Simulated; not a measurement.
# The series with 48 electrons, Gd¹⁶⁺ to At³⁷⁺

What does a rising nuclear charge do to the levels of a fixed set of electrons? The series is run ion by ion, all in [Kr] 4d10 4f2.

Program: a radial shooting solver on a logarithmic mesh, Libxc functionals. Level of theory: scalar-relativistic Kohn-Sham, SCAN, spin-unpolarised, spherical densities, finite nucleus. These are calculated values, not measurements, unless marked.

### Step 1. The system

```
electrons     : 48
ions          : Gd¹⁶⁺, Tb¹⁷⁺, Dy¹⁸⁺, Ho¹⁹⁺, Er²⁰⁺, Tm²¹⁺, Yb²²⁺, Lu²³⁺, Hf²⁴⁺, Ta²⁵⁺, W²⁶⁺, Re²⁷⁺, Os²⁸⁺, Ir²⁹⁺, Pt³⁰⁺, Au³¹⁺, Hg³²⁺, Tl³³⁺, Pb³⁴⁺, Bi³⁵⁺, Po³⁶⁺, At³⁷⁺
configuration : [Kr] 4d10 4f2
```

The outer shells:

[Kr] 4d10 4f2
```
[Kr] core
4d [↑↓][↑↓][↑↓][↑↓][↑↓]
4f [↑ ][↑ ][  ][  ][  ][  ][  ]
```

### Step 2. Gd¹⁶⁺

The run's settings:

```text
Z 64
configuration [Kr] 4d10 4f2
relativity scalar-relativistic
functional scan,scan
spin unpolarised
nucleus finite rms 5.1569 fm
c 137.035999084
```

### Step 3. Tb¹⁷⁺

The run's settings:

```text
Z 65
configuration [Kr] 4d10 4f2
relativity scalar-relativistic
functional scan,scan
spin unpolarised
nucleus finite rms 5.06 fm
c 137.035999084
```

### Step 4. Dy¹⁸⁺

The run's settings:

```text
Z 66
configuration [Kr] 4d10 4f2
relativity scalar-relativistic
functional scan,scan
spin unpolarised
nucleus finite rms 5.2218 fm
c 137.035999084
```

### Step 5. Ho¹⁹⁺

The run's settings:

```text
Z 67
configuration [Kr] 4d10 4f2
relativity scalar-relativistic
functional scan,scan
spin unpolarised
nucleus finite rms 5.2022 fm
c 137.035999084
```

### Step 6. Er²⁰⁺

The run's settings:

```text
Z 68
configuration [Kr] 4d10 4f2
relativity scalar-relativistic
functional scan,scan
spin unpolarised
nucleus finite rms 5.2516 fm
c 137.035999084
```

### Step 7. Tm²¹⁺

The run's settings:

```text
Z 69
configuration [Kr] 4d10 4f2
relativity scalar-relativistic
functional scan,scan
spin unpolarised
nucleus finite rms 5.2256 fm
c 137.035999084
```

### Step 8. Yb²²⁺

The run's settings:

```text
Z 70
configuration [Kr] 4d10 4f2
relativity scalar-relativistic
functional scan,scan
spin unpolarised
nucleus finite rms 5.3108 fm
c 137.035999084
```

### Step 9. Lu²³⁺

The run's settings:

```text
Z 71
configuration [Kr] 4d10 4f2
relativity scalar-relativistic
functional scan,scan
spin unpolarised
nucleus finite rms 5.37 fm
c 137.035999084
```

### Step 10. Hf²⁴⁺

The run's settings:

```text
Z 72
configuration [Kr] 4d10 4f2
relativity scalar-relativistic
functional scan,scan
spin unpolarised
nucleus finite rms 5.347 fm
c 137.035999084
```

### Step 11. Ta²⁵⁺

The run's settings:

```text
Z 73
configuration [Kr] 4d10 4f2
relativity scalar-relativistic
functional scan,scan
spin unpolarised
nucleus finite rms 5.3507 fm
c 137.035999084
```

### Step 12. W²⁶⁺

The run's settings:

```text
Z 74
configuration [Kr] 4d10 4f2
relativity scalar-relativistic
functional scan,scan
spin unpolarised
nucleus finite rms 5.3658 fm
c 137.035999084
```

### Step 13. Re²⁷⁺

The run's settings:

```text
Z 75
configuration [Kr] 4d10 4f2
relativity scalar-relativistic
functional scan,scan
spin unpolarised
nucleus finite rms 5.3698 fm
c 137.035999084
```

### Step 14. Os²⁸⁺

The run's settings:

```text
Z 76
configuration [Kr] 4d10 4f2
relativity scalar-relativistic
functional scan,scan
spin unpolarised
nucleus finite rms 5.4126 fm
c 137.035999084
```

### Step 15. Ir²⁹⁺

The run's settings:

```text
Z 77
configuration [Kr] 4d10 4f2
relativity scalar-relativistic
functional scan,scan
spin unpolarised
nucleus finite rms 5.4032 fm
c 137.035999084
```

### Step 16. Pt³⁰⁺

The run's settings:

```text
Z 78
configuration [Kr] 4d10 4f2
relativity scalar-relativistic
functional scan,scan
spin unpolarised
nucleus finite rms 5.427 fm
c 137.035999084
```

### Step 17. Au³¹⁺

The run's settings:

```text
Z 79
configuration [Kr] 4d10 4f2
relativity scalar-relativistic
functional scan,scan
spin unpolarised
nucleus finite rms 5.4371 fm
c 137.035999084
```

### Step 18. Hg³²⁺

The run's settings:

```text
Z 80
configuration [Kr] 4d10 4f2
relativity scalar-relativistic
functional scan,scan
spin unpolarised
nucleus finite rms 5.4648 fm
c 137.035999084
```

### Step 19. Tl³³⁺

The run's settings:

```text
Z 81
configuration [Kr] 4d10 4f2
relativity scalar-relativistic
functional scan,scan
spin unpolarised
nucleus finite rms 5.4759 fm
c 137.035999084
```

### Step 20. Pb³⁴⁺

The run's settings:

```text
Z 82
configuration [Kr] 4d10 4f2
relativity scalar-relativistic
functional scan,scan
spin unpolarised
nucleus finite rms 5.5012 fm
c 137.035999084
```

### Step 21. Bi³⁵⁺

The run's settings:

```text
Z 83
configuration [Kr] 4d10 4f2
relativity scalar-relativistic
functional scan,scan
spin unpolarised
nucleus finite rms 5.5211 fm
c 137.035999084
```

### Step 22. Po³⁶⁺

The run's settings:

```text
Z 84
configuration [Kr] 4d10 4f2
relativity scalar-relativistic
functional scan,scan
spin unpolarised
nucleus finite rms 5.5628 fm
c 137.035999084
```

### Step 23. At³⁷⁺

The run's settings:

```text
Z 85
configuration [Kr] 4d10 4f2
relativity scalar-relativistic
functional scan,scan
spin unpolarised
nucleus finite rms 5.5391 fm
c 137.035999084
```

Q: Predict the outcome of this session. Wanted: for each run, ion; E; ε(3d); ε(4s); ε(4p); ε(4d); ε(4f); <r>(4f).

**Answer**, as computed:

```
  ion  E (hartree)  ε(3d) (eV)  ε(4s) (eV)  ε(4p) (eV)  ε(4d) (eV)  ε(4f) (eV)  <r>(4f) (bohr)
Gd¹⁶⁺  -11189.7980     -1539.6     -713.72     -616.05     -480.16     -329.78          0.6290
Tb¹⁷⁺  -11613.3225     -1638.5     -769.82     -667.17     -525.59     -368.93          0.6024
Dy¹⁸⁺  -12045.7823     -1740.6     -828.04     -720.20     -572.82     -409.93          0.5785
Ho¹⁹⁺  -12487.3938     -1845.9     -888.39     -775.14     -621.86     -452.74          0.5567
Er²⁰⁺  -12938.1429     -1954.3     -950.87     -831.99     -672.70     -497.37          0.5368
Tm²¹⁺  -13398.1647     -2065.8     -1015.5     -890.75     -725.33     -543.79          0.5185
Yb²²⁺  -13867.4508     -2180.5     -1082.3     -951.41     -779.75     -592.00          0.5016
Lu²³⁺  -14346.1449     -2298.4     -1151.3     -1014.0     -835.95     -641.99          0.4859
Hf²⁴⁺  -14834.3732     -2419.3     -1222.4     -1078.5     -893.94     -693.74          0.4713
Ta²⁵⁺  -15332.1600     -2543.4     -1295.8     -1144.9     -953.70     -747.27          0.4576
 W²⁶⁺  -15839.6045     -2670.7     -1371.3     -1213.2     -1015.3     -802.55          0.4449
Re²⁷⁺  -16356.8177     -2801.0     -1449.2     -1283.4     -1078.6     -859.58          0.4328
Os²⁸⁺  -16883.8528     -2934.5     -1529.2     -1355.6     -1143.7     -918.36          0.4215
Ir²⁹⁺  -17420.8967     -3071.2     -1611.6     -1429.7     -1210.6     -978.89          0.4108
Pt³⁰⁺  -17967.9715     -3210.9     -1696.3     -1505.7     -1279.2     -1041.2          0.4007
Au³¹⁺  -18525.2353     -3353.8     -1783.3     -1583.7     -1349.7     -1105.2          0.3912
Hg³²⁺  -19092.7630     -3499.8     -1872.7     -1663.7     -1421.9     -1170.9          0.3821
Tl³³⁺  -19670.7175     -3649.0     -1964.4     -1745.5     -1495.9     -1238.4          0.3734
Pb³⁴⁺  -20259.1764     -3801.3     -2058.6     -1829.4     -1571.6     -1307.6          0.3652
Bi³⁵⁺  -20858.2959     -3956.8     -2155.2     -1915.2     -1649.2     -1378.5          0.3573
Po³⁶⁺  -21468.1549     -4115.4     -2254.3     -2003.0     -1728.5     -1451.2          0.3498
At³⁷⁺  -22089.0724     -4277.1     -2355.9     -2092.8     -1809.7     -1525.6          0.3427
```

Between Gd¹⁶⁺ and At³⁷⁺, 4f binds 4.63 times more strongly and its mean radius falls by a factor 1.84. The order of these tabulated levels, which need not hold every outer shell, does not change along the series. The configuration is held, so it need not be the ground state of every ion.

Timing: 22 timed runs behind this took 0.07 s of wall time each, on one thread (processor not recorded).
